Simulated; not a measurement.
# SrCu2Sb2 (P4/nmm): from the first guess to the electronic structure, part 2 of 2

Task: find the zero-pressure cell of SrCu2Sb2 (P4/nmm) and describe its electrons.

DFT PBE, scalar-relativistic, plane waves, PAW. The steps go on from the part before.

## Step 4: A single point with the electronic structure

Contents of input.yaml:

```yaml
crystal:
  lattice:
    - [4.5988566999, 0.0, 0.0]
    - [0.0, 4.5988566999, 0.0]
    - [0.0, 0.0, 10.8549922478]
  atoms:
    - { symbol: Sr, position: [0.5, 0.0, 0.2367415801] }
    - { symbol: Sr, position: [0.0, 0.5, 0.7632584199] }
    - { symbol: Cu, position: [0.5, 0.0, 0.6333469023] }
    - { symbol: Cu, position: [0.0, 0.0, 0.0] }
    - { symbol: Cu, position: [0.0, 0.5, 0.3666530977] }
    - { symbol: Cu, position: [0.5, 0.5, 0.0] }
    - { symbol: Sb, position: [0.0, 0.5, 0.1288051161] }
    - { symbol: Sb, position: [0.5, 0.5, 0.5] }
    - { symbol: Sb, position: [0.0, 0.0, 0.5] }
    - { symbol: Sb, position: [0.5, 0.0, 0.8711948839] }
basis:
  ecutwfc: 420
  ecutrho_ratio: 4
kpoints:
  mp_grid: { grid: [8, 8, 4] }
  band_path:
    path:
      - [[0.0, 0.0, 0.0], [0.0, 0.5, 0.0], [0.5, 0.5, 0.0], [0.0, 0.0, 0.0], [0.0, 0.0, 0.5], [0.0, 0.5, 0.5], [0.5, 0.5, 0.5], [0.0, 0.0, 0.5]]
      - [[0.0, 0.5, 0.0], [0.0, 0.5, 0.5]]
      - [[0.5, 0.5, 0.0], [0.5, 0.5, 0.5]]
    npoints: 10
hamiltonian:
  xc: pbe
scf:
  occupations: { method: gaussian, width: 0.05 }
  n_extra_bands: 41
output:
  forces: true
  stress: true
  eigenvalues: true
  populations: true
  dos: { projected: true, de: 0.02, nscf_kmesh: { grid: [12, 12, 6] } }
  bader: false
```

Started as:

```console
$ dft run input.yaml --threads 2 --pin off --max-ram 5120MiB --backend cpu --events-out ev --progress --plain --runs-dir out
```

The log of the run:

```text
Warning: RAYON_NUM_THREADS=2 ignored (pool sized by the plan → 2); use --threads N
scf.n_extra_bands = 41 over 78 filled bands (N_el = 156.0): the run solves 119 bands
Engine: dft, aarch64-unknown-linux-gnu
Pseudopotentials: kind: paw
Pseudopotential: Sr, paw, valence charge 10, recommended cutoff 420 eV (normal), Sr.paw
Pseudopotential: Cu, paw, valence charge 19, recommended cutoff 420 eV (normal), Cu.paw
Pseudopotential: Sb, paw, valence charge 15, recommended cutoff 420 eV (normal), Sb.paw
Functional definition: PBE
  parameter kappa = 0.804
  parameter beta = 0.06672455060314922
  exchange = pbe_x(kappa = kappa, mu = beta*pi^2/3)
  correlation = pbe_c(beta = beta)
Crystal: 10 atoms, lattice volume = 229.577 Å³
Basis set: ecut = 420 eV, 4501 PW (Γ), exchange–correlation on 64×64×150 points (8 copies of the dense FFT grid, shifted against one another)
Bands: 119, of which v1, the nominal top of the filled ones, is band 78 counted from 1 (77 counted from 0)
Symmetry: 16 space group operations
Space group: P4/nmm (ITA 129), of the structure as read, at distance tolerance 6.1e-5 Å
k-points: 45 of 256
Non-local potential: Sr, projectors of the file, l = 0: 3, l = 1: 2, l = 2: 2
Non-local potential: Cu, projectors of the file, l = 0: 3, l = 1: 2, l = 2: 3, l = 3: 1
Non-local potential: Sb, projectors of the file, l = 0: 2, l = 1: 2, l = 2: 2, l = 3: 2
PAW form: soft (Blöchl's): semilocal exchange-correlation on the pseudo side does not see the compensation charge
PAW one-centre angular grid: Sr, 110 points (default); XC on 64 Gauss nodes
PAW one-centre angular grid: Cu, 590 points (default); XC on 64 Gauss nodes
PAW one-centre angular grid: Sb, 590 points (default); XC on 64 Gauss nodes
Initial density: superposition of atomic densities (neutral atoms: chi_scale 0, normalization atom), corrected by the library's trained network
Initial wavefunctions: pseudopotential atomic-orbital guess
Functional: x = pbe(κ = 0.804, μ = 0.2195149727645171), c = pbe(β = 0.06672455060314922)
SCF iter   1: F=—  HF=-59531.465604 eV  |F-HF|=—  |Δ(HF+E_count)|=         —  Δρ=1.44e-3  dr2=5.58e-3  ethr=1.77e-3  ⟨swp⟩=7.3  Hψ=25602  notcnv=0  defer=1019
preconditioner: auto → Kerker (q_TF=auto, 2.558 Å⁻¹)  [metal: Δε(μ)=0.018 eV  Ē_g=12.689 eV  σ=0.050 eV  W_gap=0.20  n_scr=56 (ndim 8)  ℏωp=21.9 eV  f_vac=0.002  D(μ)=5.59/eV (n_scr^D=38)]
SCF iter   2: F=—  HF=-59531.471066 eV  |F-HF|=—  |Δ(HF+E_count)|=   5.46e-3  Δρ=1.27e-3  dr2=6.29e-3  ethr=3.58e-6  ⟨swp⟩=3.1  Hψ=9960  notcnv=0  defer=1324
SCF iter   3: F=—  HF=-59531.470856 eV  |F-HF|=—  |Δ(HF+E_count)|=   2.09e-4  Δρ=7.62e-4  dr2=3.26e-3  ethr=3.58e-6  ⟨swp⟩=1.0  Hψ=3788  notcnv=0  defer=1324
SCF iter   4: F=—  HF=-59531.470564 eV  |F-HF|=—  |Δ(HF+E_count)|=   2.93e-4  Δρ=3.93e-4  dr2=6.51e-4  ethr=2.09e-6  ⟨swp⟩=2.0  Hψ=5260  notcnv=0  defer=1324
SCF iter   5: F=—  HF=-59531.470460 eV  |F-HF|=—  |Δ(HF+E_count)|=   1.04e-4  Δρ=1.16e-4  dr2=8.36e-5  ethr=4.17e-7  ⟨swp⟩=2.0  Hψ=5147  notcnv=0  defer=1324
SCF iter   6: F=—  HF=-59531.470458 eV  |F-HF|=—  |Δ(HF+E_count)|=   2.11e-6  Δρ=4.25e-5  dr2=6.32e-6  ethr=5.36e-8  ⟨swp⟩=2.0  Hψ=5369  notcnv=0  defer=1324
SCF iter   7: F=—  HF=-59531.470459 eV  |F-HF|=—  |Δ(HF+E_count)|=   6.26e-7  Δρ=3.91e-5  dr2=5.73e-6  ethr=4.05e-9  ⟨swp⟩=2.8  Hψ=7070  notcnv=0  defer=1324
SCF iter   8: F=—  HF=-59531.470459 eV  |F-HF|=—  |Δ(HF+E_count)|=   8.27e-9  Δρ=3.24e-5  dr2=3.49e-6  ethr=3.67e-9  ⟨swp⟩=2.0  Hψ=4832  notcnv=0  defer=1324
SCF iter   9: F=—  HF=-59531.470458 eV  |F-HF|=—  |Δ(HF+E_count)|=   5.11e-7  Δρ=1.80e-5  dr2=1.23e-6  ethr=2.23e-9  ⟨swp⟩=2.0  Hψ=4632  notcnv=0  defer=1324
SCF iter  10: F=-59531.470458 eV  HF=-59531.470458 eV  |F-HF|=2.27e-8  |Δ(HF+E_count)|=   2.47e-7  Δρ=2.91e-6  dr2=4.14e-8  ethr=6.41e-11  ⟨swp⟩=14.5  Hψ=37079  notcnv=0
SCF 1 converged in 10 iterations: F = -59531.470458 eV  dr2 = 4.14e-8
NSCF: frozen V_eff on 93 k-points
NSCF: frozen V_eff on 112 k-points
SCF converged after 10 iterations
Free energy (F): -59531.470458 eV
Harris-Foulkes:  -59531.470458 eV  (|F-HF|=2.27e-8)
Internal energy: -59531.463513 eV  (E = F + TS)
E sigma→0 (E₀):  -59531.466985 eV
Entropy (-TS):   -0.006945 eV (-0.695 meV/atom)
Fermi energy:    11.354389 eV
--- Per-component energies (eV) ---
  E_band       = -2566.948724
  E_kinetic    = 2521.104813
  E_local      = -29800.993629  (includes V_loc(G=0)·N_el)
  E_nonlocal   = 3431.594666
  E_hartree    = 13178.430888
  E_xc         = -1257.768603
  E_vxc        = -1170.588307  (∫ρ·V_xc dr)
  E_paw        = -30363.095906  (= ΣΔE_a)
  E_vpaw       = -3904.943271  (= ΣTr[D̂ρ^β])
  E_aug_tail   = 0.001040  (compensation charges beyond the density's cutoff)
  E_ewald      = -17240.736780
  E_smearing   = -0.006945  (= −TS)
  E_closure    = 0.000000  (closes the sum)
  Σ components = -59531.470458   (vs F -59531.470458, Δ=0.00e0)
--- Forces (eV/Å), atoms counted from 1 ---
  atom   1  Sr     0.00000000     0.00000000     0.00007308
  atom   2  Sr    -0.00000000     0.00000000    -0.00007308
  atom   3  Cu     0.00000000     0.00000000     0.00291107
  atom   4  Cu     0.00000000     0.00000000     0.00000000
  atom   5  Cu    -0.00000000     0.00000000    -0.00291107
  atom   6  Cu    -0.00000000     0.00000000    -0.00000000
  atom   7  Sb    -0.00000000     0.00000000     0.00022055
  atom   8  Sb     0.00000000     0.00000000     0.00000000
  atom   9  Sb    -0.00000000     0.00000000    -0.00000000
  atom  10  Sb     0.00000000     0.00000000    -0.00022055
  max |Σ_I F_I| component: 4.34e-19 eV/Å
--- Stress (GPa, compression-positive) ---
       -0.004890      -0.000000      -0.000000
       -0.000000      -0.004890      -0.000000
       -0.000000      -0.000000       0.020626
  P = ⅓ Tr σ = 0.0036 GPa (0.036 kbar)
--- Band table (eV; the first three rows and the last of 45) ---
  k-point 0: bands = ["-101.4835", "-101.4835", "-101.1429", "-101.1427", "-58.8729", "-58.8728", "-58.8571", "-58.8571", "-58.8571", "-58.8571", "-58.5461", "-58.5457", "-58.5198", "-58.5198", "-58.5175", "-58.5175", "-24.2433", "-24.2431", "-17.7870", "-17.7507", "-17.6841", "-17.6419", "-17.6419", "-17.6277", "-17.6194", "-17.6120", "-17.6120", "-17.5603", "-17.1955", "-17.1940", "-17.1929", "-17.1929", "-17.1929", "-17.1910", "-17.1896", "-17.1896", "-17.1885", "-17.1860", "-6.3322", "-6.3100", "-6.2459", "-6.2459", "-6.2445", "-6.2445", "-0.3953", "0.9866", "1.9743", "4.0098", "6.0943", "6.6237", "6.8172", "6.8172", "7.5154", "7.7563", "7.8462", "7.8462", "8.2215", "8.2215", "8.2353", "8.2799", "8.2959", "8.3175", "8.3175", "8.3545", "8.6532", "8.6940", "8.8556", "8.9509", "8.9665", "9.1109", "9.1109", "9.1275", "9.5910", "9.5910", "11.5088", "11.6120", "11.6321", "11.7616", "11.7616", "12.0409", "12.9322", "13.4907", "13.5677", "13.5677", "13.6443", "13.9779", "13.9779", "14.8798", "15.1839", "15.2287", "15.5067", "15.5434", "15.7436", "15.7436", "16.0435", "17.0156", "17.0156", "17.0903", "17.0903", "17.2993", "18.3685", "18.6126", "18.6357", "19.3561", "20.1775", "20.1775", "21.1885", "21.3836", "21.3836", "21.7080", "22.0550", "22.1747", "22.1747", "22.3133", "22.3133", "22.3659", "22.4348", "22.5208", "23.0326"]
  k-point 1: bands = ["-101.4835", "-101.4835", "-101.1429", "-101.1427", "-58.8729", "-58.8728", "-58.8571", "-58.8571", "-58.8571", "-58.8571", "-58.5461", "-58.5457", "-58.5198", "-58.5198", "-58.5175", "-58.5175", "-24.2432", "-24.2432", "-17.7870", "-17.7507", "-17.6841", "-17.6419", "-17.6419", "-17.6277", "-17.6194", "-17.6120", "-17.6120", "-17.5603", "-17.1955", "-17.1940", "-17.1929", "-17.1929", "-17.1929", "-17.1910", "-17.1896", "-17.1896", "-17.1885", "-17.1860", "-6.3290", "-6.3132", "-6.2457", "-6.2457", "-6.2447", "-6.2447", "-0.3863", "0.9455", "2.0217", "4.0099", "5.9039", "6.8172", "6.8172", "6.8615", "7.4595", "7.7517", "7.8667", "7.8667", "8.1272", "8.1272", "8.2362", "8.2832", "8.2940", "8.3555", "8.4025", "8.4025", "8.5817", "8.6604", "8.8556", "8.9485", "9.1275", "9.1293", "9.1293", "9.2894", "9.5379", "9.5379", "10.9792", "11.3492", "11.8726", "11.8726", "11.9340", "12.0903", "13.1585", "13.2499", "13.3675", "13.3675", "13.5954", "14.0155", "14.0155", "15.1877", "15.2244", "15.4224", "15.4306", "15.7088", "15.7149", "15.7149", "16.4834", "16.9824", "16.9824", "17.0997", "17.6197", "17.6197", "18.1011", "18.2292", "18.3818", "19.3576", "19.3576", "19.4825", "20.4195", "20.9155", "20.9155", "21.0129", "22.3688", "22.5930", "22.7186", "22.7186", "22.7712", "23.4223", "23.4223", "23.5225", "23.8421"]
  k-point 2: bands = ["-101.4835", "-101.4835", "-101.1428", "-101.1427", "-58.8729", "-58.8728", "-58.8571", "-58.8571", "-58.8571", "-58.8571", "-58.5461", "-58.5457", "-58.5198", "-58.5198", "-58.5175", "-58.5175", "-24.2432", "-24.2432", "-17.7870", "-17.7507", "-17.6841", "-17.6419", "-17.6419", "-17.6277", "-17.6194", "-17.6120", "-17.6120", "-17.5603", "-17.1955", "-17.1940", "-17.1929", "-17.1929", "-17.1929", "-17.1910", "-17.1896", "-17.1896", "-17.1885", "-17.1860", "-6.3215", "-6.3207", "-6.2452", "-6.2452", "-6.2452", "-6.2452", "-0.3770", "0.9069", "2.0667", "4.0100", "5.7746", "6.8173", "6.8173", "7.0826", "7.3577", "7.7473", "7.8961", "7.8961", "8.0590", "8.0590", "8.2372", "8.2871", "8.2921", "8.3564", "8.4524", "8.4524", "8.5243", "8.6677", "8.8556", "8.9460", "9.1275", "9.1546", "9.1546", "9.4790", "9.4790", "9.7977", "10.2581", "11.2853", "12.0063", "12.0063", "12.1613", "12.4586", "12.4937", "13.0313", "13.1589", "13.1589", "14.0580", "14.0580", "14.1584", "15.1928", "15.2188", "15.3141", "15.6214", "15.6214", "15.9510", "15.9642", "16.5773", "17.0635", "17.3825", "17.3825", "17.7442", "17.9024", "17.9024", "18.0947", "18.3955", "18.6998", "18.6998", "18.8393", "20.0181", "20.4174", "20.4174", "20.8814", "22.7127", "22.7175", "23.5416", "23.6074", "23.8048", "23.9559", "23.9559", "24.4218", "24.4218"]
  k-point 44: bands = ["-101.4835", "-101.4835", "-101.1427", "-101.1427", "-58.8728", "-58.8728", "-58.8571", "-58.8571", "-58.8571", "-58.8571", "-58.5459", "-58.5459", "-58.5200", "-58.5200", "-58.5173", "-58.5173", "-24.2395", "-24.2395", "-17.7242", "-17.7242", "-17.7140", "-17.7140", "-17.6459", "-17.6459", "-17.6096", "-17.6096", "-17.5735", "-17.5735", "-17.1946", "-17.1946", "-17.1938", "-17.1938", "-17.1898", "-17.1898", "-17.1885", "-17.1885", "-17.1876", "-17.1876", "-6.3030", "-6.3030", "-6.3021", "-6.3021", "-6.2956", "-6.2956", "1.8698", "1.8698", "2.0691", "2.0691", "5.2370", "5.2370", "6.3704", "6.3704", "7.9224", "7.9224", "8.0490", "8.0490", "8.1708", "8.1708", "8.2468", "8.2468", "8.3353", "8.3353", "8.4854", "8.4854", "8.5296", "8.5296", "8.5307", "8.5307", "8.7650", "8.7650", "8.8667", "8.8667", "8.8890", "8.8890", "9.3323", "9.3323", "9.5849", "9.5849", "12.4914", "12.4914", "14.3057", "14.3057", "15.2601", "15.2601", "15.5954", "15.5954", "15.7923", "15.7923", "16.1180", "16.1180", "16.8751", "16.8751", "17.0293", "17.0293", "17.2730", "17.2730", "17.5236", "17.5236", "18.4439", "18.4439", "20.1636", "20.1636", "20.4162", "20.4162", "20.7293", "20.7293", "20.8700", "20.8700", "20.9965", "20.9965", "21.1584", "21.1584", "22.1110", "22.1110", "22.9574", "22.9574", "23.5592", "23.5592", "23.9027"]
--- Löwdin populations: 10 sites ---
  site symbol       q [e]
     0     Sr      8.4366
     1     Sr      8.4366
     2     Cu     18.5718
     3     Cu     18.5779
     4     Cu     18.5718
     5     Cu     18.5779
     6     Sb     16.0948
     7     Sb     15.6080
     8     Sb     15.6080
     9     Sb     16.0948
  spilling = 0.009115 (of n_electrons = 156.000000)
```

It took 3 min on 2 threads of Arm Neoverse V2, shared host; peak memory 1.9 GiB.

In short: volume 22.958 Å³/atom, pressure 0.00 GPa, a metal on this mesh.

From the band file, the three levels under and over the Fermi level at the path's corners (eV, zero at the Fermi level):

| point | filled | empty |
| --- | --- | --- |
| Γ | -2.23 -1.76 -1.76 | 0.15 0.26 0.28 |
| X | -0.70 -0.29 -0.29 | 1.84 1.84 3.00 |
| M | -2.04 -1.67 -1.67 | 1.99 1.99 2.47 |
| Z | -1.56 -1.10 -0.07 | 0.65 0.65 0.81 |
| R | -0.20 -0.20 -0.20 | 1.61 1.61 1.94 |
| A | -2.02 -1.77 -1.77 | 1.14 1.14 2.95 |

Bands that cross the Fermi level on the path (counted from 0), with the number of crossings: 74: 3, 75: 7, 76: 4, 77: 4, 78: 8, 79: 4.

States per cell in windows of 1 eV (zero at the Fermi level), total and by projection:

| from | to | total | Cu 3d | Sb 5p | Cu 4s |
| --- | --- | --- | --- | --- | --- |
| -7 | -6 | 0.05 | 0.00 | 0.04 | 0.01 |
| -6 | -5 | 1.93 | 0.16 | 1.20 | 0.42 |
| -5 | -4 | 5.97 | 1.62 | 3.05 | 0.79 |
| -4 | -3 | 19.58 | 15.12 | 3.76 | 0.31 |
| -3 | -2 | 21.14 | 18.42 | 1.71 | 0.29 |
| -2 | -1 | 6.88 | 2.66 | 3.21 | 0.23 |
| -1 | 0 | 4.24 | 0.91 | 2.56 | 0.10 |
| 0 | 1 | 2.02 | 0.26 | 1.25 | 0.14 |
| 1 | 2 | 4.35 | 0.15 | 1.00 | 0.92 |
| 2 | 3 | 6.63 | 0.14 | 1.30 | 0.79 |
| 3 | 4 | 7.23 | 0.10 | 1.10 | 0.62 |
| 4 | 5 | 8.49 | 0.05 | 0.82 | 0.58 |
| 5 | 6 | 7.55 | 0.04 | 0.63 | 0.51 |

The projection uses the shells of the potentials' files: it has no valence p orbitals on Sr, Cu, nor d on Sr, so such weight is missing from the shares.

## Step 5: What came out

The summary covers parts 1 to 2. Changes of volume or cell count from the first structure of part 1.

| quantity | value |
| --- | --- |
| space group | P4/nmm (No. 129) |
| conventional cell | a = 4.599 Å, b = 4.599 Å, c = 10.855 Å, α = 90.00°, β = 90.00°, γ = 90.00° |
| volume | 22.958 Å³/atom |
| pressure | 0.00 GPa |
| gap | none (metal) |
| states at the Fermi level | 3.4 per eV per cell |

**Reading.** Over the one relaxation shown the cell moved from 22.43 to 22.96 Å³/atom, a change of +2.3 %, where the pressure is zero within 0.01 GPa. Bands cross the Fermi level, so it is a metal at this level; the largest share of the states at the Fermi level is Sb 5p (73 % of the projected weight). Against the measured lattice constant a of SrCu2Sb2, 4.5162 Å (300 K; powder; “Crystal Growth and Physical Properties of SrCu2As2, SrCu2Sb2 and BaCu2Sb2”, 2011, arxiv:1112.2722), the calculated 4.599 Å is off by +1.8 %. The calculation is for 0 K without zero-point motion. Measured lattice constant c of SrCu2Sb2: 10.9008 Å (300 K; powder; “Crystal Growth and Physical Properties of SrCu2As2, SrCu2Sb2 and BaCu2Sb2”, 2011, arxiv:1112.2722). This calculation gives 10.855 Å (-0.4 %). Spin–orbit coupling is left out, though the cell holds Sb; it can open a gap where p bands cross.
